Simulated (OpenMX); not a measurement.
MgSi in OpenMX: the effect of dispersion

Crystal: MgSi.

```
Si Mg
1.0
     2.90839    0.00000    0.00000
     0.00000    2.90839    0.00000
     0.00000    0.00000    4.10343
Si Mg
1 1
Direct
  0.50000 0.50000 0.50000
  0.00000 0.00000 0.00000
```

The cell comes from a database or a generator and needn't be the stable form of this composition.

Alike in all runs:

- Program: OpenMX 3.8.5
- Task: single point
- Functional: PBE
- Potentials or basis: OpenMX 2013 PBE set, Si7.0-s2p2d1, Mg7.0-s3p2d1, grid cutoff 500 Ry
- k mesh: 7 × 7 × 5
- Occupations: fermi-dirac, width 0.05 eV
- Spin: no spin polarisation

| dispersion | pressure (GPa) |
| --- | --- |
| none | 0.5 |
| D3 | -1.9 |
| D3(BJ) | ? |
| D4 | -1.6 |

Question: What does the run with dispersion D3(BJ) give?

Answer: Pressure -2.9 GPa.

Caveats: the basis of atomic orbitals isn't converged, which shifts pressures, moduli and gaps; pairwise dispersion overbinds metals, which lowers pressure and volume (some runs).

Wall times with 2 atoms in the input: PBE+D4 single point, 51 s; PBE single point, 52 s; PBE+D3(BJ) single point, 52 s; PBE+D3 single point, 53 s. They ran on one thread of Arm Neoverse V2. The times give a sense of scale, and aren't a controlled comparison. The hosts were shared with other jobs, which can slow a run.
